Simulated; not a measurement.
# Pb: response to strain

Pb is deformed so: equal xx and yy strain of +2 %. What stress and forces result, by LAPW, PAW and all-electron datasets made for the crystal?

Method: DFT PBEsol, scalar-relativistic.

### Step 1. The system as given

The structure is hexagonal, space group P6_3/mmc (No. 194). The conventional cell has a = 3.480 Å, b = 3.480 Å, c = 5.590 Å, α = 90.00°, β = 90.00°, γ = 120.00°. Pb (site symmetry -6m2) has 12 Pb at 3.44 to 3.48 Å as nearest neighbours.

As a file:

```cif
data_structure
_symmetry_space_group_name_H-M 'P 1'
_symmetry_Int_Tables_number 1
_cell_length_a 3.4800
_cell_length_b 3.4800
_cell_length_c 5.5900
_cell_angle_alpha 90.000
_cell_angle_beta 90.000
_cell_angle_gamma 120.000
_cell_volume 58.63
loop_
_atom_site_label
_atom_site_type_symbol
_atom_site_fract_x
_atom_site_fract_y
_atom_site_fract_z
_atom_site_occupancy
Pb1 Pb 0.33333 0.66667 0.25000 1
Pb2 Pb 0.66667 0.33333 0.75000 1
```

Atoms are numbered in the order of the input: Pb1, Pb2.

### Step 2. The deformed structure

Space group P6_3/mmc before, P6_3/mmc after.

### Step 3. Full-potential LAPW

File input.yaml:

```yaml
crystal:
  lattice:
    - [3.5496007044, 0.0, 0.0]
    - [-1.7748003522, 3.0740443833, 0.0]
    - [0.0, 0.0, 5.59]
  atoms:
    - { symbol: Pb, position: [0.3333333333, 0.6666666667, 0.25] }
    - { symbol: Pb, position: [0.6666666667, 0.3333333333, 0.75] }
kpoints:
  mp_grid: { grid: [12, 12, 7] }
  band_path:
    path:
      - [0.0, 0.0, 0.0]
      - [0.5, 0.0, 0.0]
      - [0.3333333333, 0.3333333333, 0.0]
      - [0.0, 0.0, 0.0]
      - [0.0, 0.0, 0.5]
      - [0.5, 0.0, 0.5]
      - [0.3333333333, 0.3333333333, 0.5]
      - [0.0, 0.0, 0.5]
      - [0.5, 0.0, 0.5]
    npoints: 5
scf:
  occupations: { method: fermi_dirac, width: 0.05 }
hamiltonian:
  xc: pbesol
  pseudopotentials: { kind: all_electron, lapw: { basis_error: 0.0005 } }
output:
  forces: true
  stress: true
  eigenvalues: true
```

Started as:

```bash
$ dft run input.yaml --threads 1 --pin off --max-ram 3072MiB --backend cpu --events-out ev --progress --plain --runs-dir out
```

What it wrote, shortened:

```text
LAPW: plane waves up to 6.703 Å⁻¹, error target 5.0e-4 eV per atom; small_component_spin mean_spin; Pb in spheres of 1.733 Å, 36 of its electrons in bands, Dirac shells []
[...]
Pseudopotentials: kind: all_electron
Pseudopotential: Pb, LAPW, valence charge 36, Koelling and Harmon's equation, gaussian nucleus
Functional definition: PBEsol
[...]
Crystal: 2 atoms, lattice volume = 60.996 Å³
Basis set: ecut = 171.19873997892842 eV, 311 PW (Γ), exchange–correlation at level 2
Bands: 44, of which v1, the nominal top of the filled ones, is band 36 counted from 1 (35 counted from 0)
Symmetry: 24 space group operations
Space group: P63/mmc (ITA 194), of the structure as read, at distance tolerance 3.9e-5 Å
k-points: 76 of 1008
[...]
SCF iter   1: F=—  HF=-1135830.314189 eV  |F-HF|=—  |Δ(HF+E_count)|=         —  Δρ=3.72e-3  dr2=6.90e-3  ethr=9.51e-6  ⟨swp⟩=3.8  Hψ=21912  notcnv=0
[...]
SCF iter   6: F=-1135830.283756 eV  HF=-1135830.283756 eV  |F-HF|=3.07e-8  |Δ(HF+E_count)|=   2.55e-6  Δρ=8.97e-6  dr2=3.82e-8  ethr=4.03e-9  ⟨swp⟩=2.1  Hψ=9833  notcnv=0
[...]
NSCF: frozen V_eff on 41 k-points
SCF converged after 6 iterations
Free energy (F): -1135830.283756 eV
[...]
E sigma→0 (E₀):  -1135830.278575 eV
Entropy (-TS):   -0.010362 eV (-5.181 meV/atom)
Fermi energy:    15.337488 eV
[...]
--- Forces (eV/Å), atoms counted from 1 ---
  atom   1  Pb     0.00000000     0.00000000     0.00000000
  atom   2  Pb     0.00000000     0.00000000     0.00000000
[...]
--- Stress (GPa, compression-positive) ---
       -1.250445       0.000000       0.000000
       -0.000000      -1.250445       0.000000
        0.000000       0.000000      -0.541751
  P = ⅓ Tr σ = -1.0142 GPa (-10.142 kbar)
--- Band table (eV; the first three rows and the last of 76) ---
[...]
```

Run time: 25 s. Hardware: 1 thread of Arm Neoverse V2, shared host; peak memory 0.43 GiB.

Result: pressure -1.01 GPa; no gap.

### Step 4. PAW on the default files

File input.yaml:

```yaml
crystal:
  lattice:
    - [3.5496007044, 0.0, 0.0]
    - [-1.7748003522, 3.0740443833, 0.0]
    - [0.0, 0.0, 5.59]
  atoms:
    - { symbol: Pb, position: [0.3333333333, 0.6666666667, 0.25] }
    - { symbol: Pb, position: [0.6666666667, 0.3333333333, 0.75] }
kpoints:
  mp_grid: { grid: [12, 12, 7] }
scf:
  occupations: { method: fermi_dirac, width: 0.05 }
hamiltonian:
  xc: pbesol
  pseudopotentials: { kind: paw }
output:
  forces: true
  stress: true
  eigenvalues: true
  efg: { contact_densities: true }
```

Started as:

```bash
$ dft run input.yaml --threads 1 --pin off --max-ram 3072MiB --backend cpu --events-out ev --progress --plain --runs-dir out
```

What it wrote, shortened:

```text
Pb: output.efg is read without spin–orbit coupling, which moves field gradients at and beside such atoms by some per cent and up to a factor of two; PAW files take it under magnetization.noncollinear and magnetization.spin_orbit
[...]
Pseudopotentials: kind: paw
Pseudopotential: Pb, paw, valence charge 14, recommended cutoff 420 eV (normal)
[... 1 set-up line as earlier in the session ...]
[...]
Crystal: 2 atoms, lattice volume = 60.996 Å³
Basis set: ecut = 420 eV, 1177 PW (Γ), exchange–correlation on 48×48×80 points (8 copies of the dense FFT grid, shifted against one another)
Bands: 18, of which v1, the nominal top of the filled ones, is band 14 counted from 1 (13 counted from 0)
[... 2 set-up lines as earlier in the session ...]
k-points: 76 of 1008
[...]
  atom   1  Pb    -0.00000000     0.00000000     0.00000000
  atom   2  Pb     0.00000000    -0.00000000     0.00000000
[...]
--- Stress (GPa, compression-positive) ---
       -1.258104      -0.000000       0.000000
       -0.000000      -1.258104       0.000000
        0.000000       0.000000      -0.546099
  P = ⅓ Tr σ = -1.0208 GPa (-10.208 kbar)
--- PAW observables at the nuclei: V_zz in 10²¹ V/m², potentials from the cell's mean, atoms counted from 1 ---
  atom   1  Pb V_zz =    -1.959533   η = 0.0000   by run symmetry: allowed
            electrostatic potential = -17481.844987 V   contact ρ = 16511724.633553 e/Å³
  atom   2  Pb V_zz =    -1.959533   η = 0.0000   by run symmetry: allowed
            electrostatic potential = -17481.844987 V   contact ρ = 16511724.633553 e/Å³
--- Band table (eV; the first three rows and the last of 76) ---
  k-point 0: bands = ["-6.3400", "-6.2905", "-6.2795", "-6.2795", "-6.2561", "-6.2561", "-6.2426", "-6.2426", "-6.0495", "-6.0495", "-1.0291", "2.8868", "6.5926", "15.8167", "15.8167", "17.7041", "17.7041", "18.8074"]
[...]
```

Run time: 4.9 s. Hardware: 1 thread of Arm Neoverse V2, shared host; peak memory 0.4 GiB.

This run gives: pressure -1.02 GPa; no gap; Vzz Pb1 -1.96 (η = 0.00) (10²¹ V/m²).

### Step 5. All-electron PAW on datasets made for the crystal

input.yaml: that of step 4 with these lines changed.

```diff
@@ -14,3 +14,3 @@
   xc: pbesol
-  pseudopotentials: { kind: paw }
+  pseudopotentials: { kind: all_electron, datasets: crystal }
 output:
```

Started as:

```bash
$ dft run input.yaml --threads 1 --pin off --max-ram 3072MiB --backend cpu --events-out ev --progress --plain --runs-dir out
```

What it wrote, shortened:

```text
[...]
band count auto-derived: 20 (N_el = 28.0; filled up to band 14; 18 by the electrons, moments and atoms)
Pb: output.efg is read without spin–orbit coupling, which moves field gradients at and beside such atoms by some per cent and up to a factor of two; PAW files take it under magnetization.noncollinear and magnetization.spin_orbit
[...]
[... 1 set-up line as earlier in the session ...]
Pseudopotential: Pb, paw, valence charge 14, recommended cutoff 260 eV (normal), Koelling and Harmon's equation, gaussian nucleus
[... 1 set-up line as earlier in the session ...]
[...]
Crystal: 2 atoms, lattice volume = 60.996 Å³
Basis set: ecut = 260 eV, 591 PW (Γ), exchange–correlation on 40×40×60 points (8 copies of the dense FFT grid, shifted against one another)
Bands: 20, of which v1, the nominal top of the filled ones, is band 14 counted from 1 (13 counted from 0)
[... 1 set-up line as earlier in the session ...]
[...]
  atom   1  Pb    -0.00000000     0.00000000     0.00000000
  atom   2  Pb    -0.00000000     0.00000000     0.00000000
[...]
--- Stress (GPa, compression-positive) ---
       -1.250428       0.000000       0.000000
        0.000000      -1.250428       0.000000
        0.000000       0.000000      -0.541778
  P = ⅓ Tr σ = -1.0142 GPa (-10.142 kbar)
--- PAW observables at the nuclei: V_zz in 10²¹ V/m², potentials from the cell's mean, atoms counted from 1 ---
  atom   1  Pb V_zz =    -1.979899   η = 0.0000   by run symmetry: allowed
            electrostatic potential = -17478.729435 V   contact ρ = 16500249.741270 e/Å³
  atom   2  Pb V_zz =    -1.979899   η = 0.0000   by run symmetry: allowed
            electrostatic potential = -17478.729435 V   contact ρ = 16500249.741270 e/Å³
--- Band table (eV; the first three rows and the last of 76) ---
  k-point 0: bands = ["-1.6714", "-1.6220", "-1.6109", "-1.6109", "-1.5875", "-1.5875", "-1.5741", "-1.5741", "-1.3811", "-1.3811", "3.6424", "7.5584", "11.2636", "20.4876", "20.4876", "22.3752", "22.3752", "23.4783"]
[...]
```

It took 9 s on 1 thread of Arm Neoverse V2, shared host; peak memory 0.44 GiB.

This run gives: pressure -1.01 GPa; no gap; Vzz Pb1 -1.98 (η = 0.00) (10²¹ V/m²).

### Step 6. Stress and forces compared

Stress (GPa, compression positive):

```
          method     xx     yy     zz    yz    xz    xy
            LAPW  -1.25  -1.25  -0.54  0.00  0.00  0.00
             PAW  -1.26  -1.26  -0.55  0.00  0.00  0.00
crystal datasets  -1.25  -1.25  -0.54  0.00  0.00  0.00
```

| method | pressure (GPa) | Vzz Pb1 (10²¹ V/m²) | SCF cycles, all passes |
| --- | --- | --- | --- |
| LAPW | -1.01 | – | 6 |
| PAW | -1.02 | -1.96 | 7 |
| crystal datasets | -1.01 | -1.98 | 8 |

### Step 7. Summary of results

| quantity | value |
| --- | --- |
| pressure | LAPW -1.01, PAW -1.02, crystal datasets -1.01 GPa |
| largest shear or deviatoric stress (LAPW) | 0.47 GPa |

What this shows: The largest part of the stress beyond the pressure is 0.47 GPa in size, in the zz component; the atoms are carried along and not relaxed. No run of the undeformed cell stands beside it, so the pressure holds what the given cell had before the change. PAW: stress within 0.01 GPa of LAPW. Crystal datasets: stress within 0.01 GPa of LAPW. Spin-orbit coupling is left out, though the cell holds Pb; in elements this heavy it can shift bands and gaps by tenths of an eV.
